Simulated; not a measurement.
**CH₇AlSSi: reading failed and doubtful runs**

Aim: try 3 inputs for CH₇AlSSi as typed, read how each ends, and find what has to change.

The runs use an electronic-structure code, Gaussian basis; the settings change from run to run.

## (1) The molecule

The structure was relaxed beforehand with PBE0-D4 in a triple-zeta def2 set.

11 atoms, charge 0, spin multiplicity 1.

Atoms are counted from 1 here; the program's logs count them from 0.

Bond lengths: C1–Al2 1.950 Å, C1–H5 1.095 Å, C1–H6 1.095 Å, C1–H7 1.092 Å, Al2–Si3 2.451 Å, Al2–S4 2.191 Å, Si3–H8 1.490 Å, Si3–H9 1.492 Å, Si3–H10 1.492 Å, S4–H11 1.344 Å. Angles: Al2–C1–H5 110.6°, Al2–C1–H6 110.4°, Al2–C1–H7 113.0°, H5–C1–H6 106.6°, H5–C1–H7 108.1°, H6–C1–H7 108.0°, C1–Al2–Si3 124.5°, C1–Al2–S4 120.6°, Si3–Al2–S4 114.9°, Al2–Si3–H8 112.5°, Al2–Si3–H9 111.0°, Al2–Si3–H10 111.0°, H8–Si3–H9 107.6°, H8–Si3–H10 107.6°, H9–Si3–H10 106.7°, Al2–S4–H11 94.7°.

## (2) Try 1

Contents of in.yaml:

```yaml
crystal:
  periodic: [false, false, false]
  atoms:
    - {symbol: C, position_ang: [-0.415951, 1.486999, -1.055222]}
    - {symbol: Al, position_ang: [-0.302271, -0.274400, -0.226905]}
    - {symbol: Si, position_ang: [1.195813, -0.844063, 1.627738]}
    - {symbol: S, position_ang: [-1.564440, -1.921222, -0.931029]}
    - {symbol: H, position_ang: [0.564535, 1.801659, -1.426790]}
    - {symbol: H, position_ang: [-0.726959, 2.235442, -0.318997]}
    - {symbol: H, position_ang: [-1.120864, 1.521301, -1.888961]}
    - {symbol: H, position_ang: [1.057857, -2.263690, 2.057263]}
    - {symbol: H, position_ang: [0.927241, 0.016509, 2.817130]}
    - {symbol: H, position_ang: [2.622598, -0.622278, 1.250400]}
    - {symbol: H, position_ang: [-2.172059, -1.193157, -1.884026]}
basis:
  gaussian: {orbitals: STO-3G}
total_charge: 1
magnetization: {spin_polarized: true, initial_magnetization: 1}
hamiltonian: {xc: {name: M06-2X}}
scf: {lower_state_search: light}
output: {forces: true}
```

Run with:

```bash
$ dft run in.yaml --threads 4 --pin off --events-out ev --progress --plain --max-ram 10444MiB
```

Log:

```text
Error: YAML parse error: error: line 19 column 19: hamiltonian.xc: no functional is named "M06-2X"; the names, which are not case-sensitive, are SVWN5, SPW92, PBE, PBE0, PBEsol, revPBE, revPBE0, RPBE, rPW86-PBE, HSE06, wPBEh, LC-wPBE, HISS, HF, BLYP, B3LYP, B3LYP5, BHLYP, CAM-B3LYP, r2SCAN, r2SCANh, r2SCAN0, r2SCAN50, B97, wB97, wB97X, wB97X-V, B97M-V, wB97M-V, B2PLYP, B2GP-PLYP, PBE0-DH, PBE-QIDH
  --> <input>:19:19
   |
17 | total_charge: 1
18 | magnetization: {spin_polarized: true, initial_magnetization: 1}
19 | hamiltonian: {xc: {name: M06-2X}}
   |                   ^ hamiltonian.xc: no functional is named "M06-2X"; the names, which are not case-sensitive, are SVWN5, SPW92, PBE, PBE0, PBEsol, revPBE, revPBE0, RPBE, rPW86-PBE, HSE06, wPBEh, LC-wPBE, HISS, HF, BLYP, B3LYP, B3LYP5, BHLYP, CAM-B3LYP, r2SCAN, r2SCANh, r2SCAN0, r2SCAN50, B97, wB97, wB97X, wB97X-V, B97M-V, wB97M-V, B2PLYP, B2GP-PLYP, PBE0-DH, PBE-QIDH
20 | scf: {lower_state_search: light}
21 | output: {forces: true}
   |
```

Run time: 0.05 s. Hardware: 4 threads of Arm Neoverse V1, shared host.

Diagnosis: Refused before any calculation. The method's name isn't one that the program takes here. It also asks for charge 1 and multiplicity 2, another species or state than the molecule above. To mend it, name a functional that the program knows, and set charge and spin to those of the species named.

## (3) Try 2

Contents of in.yaml:

```yaml
crystal:
  periodic: [false, false, false]
  atoms:
    - {symbol: C, position_ang: [-0.415951, 1.486999, -1.055222]}
    - {symbol: Al, position_ang: [-0.302271, -0.274400, -0.226905]}
    - {symbol: Si, position_ang: [1.195813, -0.844063, 1.627738]}
    - {symbol: S, position_ang: [-1.564440, -1.921222, -0.931029]}
    - {symbol: H, position_ang: [0.564535, 1.801659, -1.426790]}
    - {symbol: H, position_ang: [-0.726959, 2.235442, -0.318997]}
    - {symbol: H, position_ang: [-1.120864, 1.521301, -1.888961]}
    - {symbol: H, position_ang: [1.057857, -2.263690, 2.057263]}
    - {symbol: H, position_ang: [0.927241, 0.016509, 2.817130]}
    - {symbol: H, position_ang: [2.622598, -0.622278, 1.250400]}
    - {symbol: H, position_ang: [-2.172059, -1.193157, -1.884026]}
basis:
  gaussian: {orbitals: def2-TZVP}
total_charge: 1
magnetization: {spin_polarized: true, initial_magnetization: 1}
hamiltonian: {xc: {name: HF}}
correlation: {method: mp2, frozen_orbitals: {C: 0}}
scf: {lower_state_search: off}
```

Launched as before.

Log:

```text
Functional definition: HF
  name "HF"
  cite "Fock, Z. Phys. 61, 126 (1930) doi:10.1007/BF01340294"
  parent pbe
  exchange = exact_x
  correlation = 0
these checks for a lower state are left out or cut short: stability, starts, cluster_reference, orbital_swaps, neighbouring_geometries, increment
Error: "frozen_orbitals" has no count for Al
```

Wall time 0.05 s (4 threads of Arm Neoverse V1, shared host).

What is wrong: Refused before any calculation. Frozen orbitals are typed for one element alone, and the program wants a count for each. It also asks for charge 1 and multiplicity 2, another species or state than the molecule above. Cure: leave frozen_orbitals out, or give every element a count that its core really has, and set charge and spin to those of the species named.

## (4) Try 3

Contents of in.yaml:

```yaml
crystal:
  periodic: [false, false, false]
  atoms:
    - {symbol: C, position_ang: [-0.415951, 1.486999, -1.055222]}
    - {symbol: Al, position_ang: [-0.302271, -0.274400, -0.226905]}
    - {symbol: Si, position_ang: [1.195813, -0.844063, 1.627738]}
    - {symbol: S, position_ang: [-1.564440, -1.921222, -0.931029]}
    - {symbol: H, position_ang: [0.564535, 1.801659, -1.426790]}
    - {symbol: H, position_ang: [-0.726959, 2.235442, -0.318997]}
    - {symbol: H, position_ang: [-1.120864, 1.521301, -1.888961]}
    - {symbol: H, position_ang: [1.057857, -2.263690, 2.057263]}
    - {symbol: H, position_ang: [0.927241, 0.016509, 2.817130]}
    - {symbol: H, position_ang: [2.622598, -0.622278, 1.250400]}
    - {symbol: H, position_ang: [-2.172059, -1.193157, -1.884026]}
basis:
  gaussian: {orbitals: LANL2DZ}
hamiltonian: {xc: {name: r2SCAN0}, dispersion: d4}
output: {forces: true}
```

Launched as before.

Log:

```text
Error: <dir> can't be read: No such file or directory (os error 2)
```

Run time: 0.05 s. Hardware: 4 threads of Arm Neoverse V1, shared host.

Diagnosis: The run ended at the input check. The line that matters: «<dir> can't be read: No such file or directory (os error 2)» The basis set isn't in the library under that name. What to do: choose a basis that the program's library holds for every element.

## (5) Summary

```
try            level    ended                                                                                    cause    time
  1    M06-2X/STO-3G  refused                                  the method's name isn't one that the program takes here  0.05 s
  2    MP2/def2-TZVP  refused  frozen orbitals are typed for one element alone, and the program wants a count for each  0.05 s
  3  r2SCAN0/LANL2DZ  refused                                       the basis set isn't in the library under that name  0.05 s
```

3 refused. A refusal costs next to no computing time.
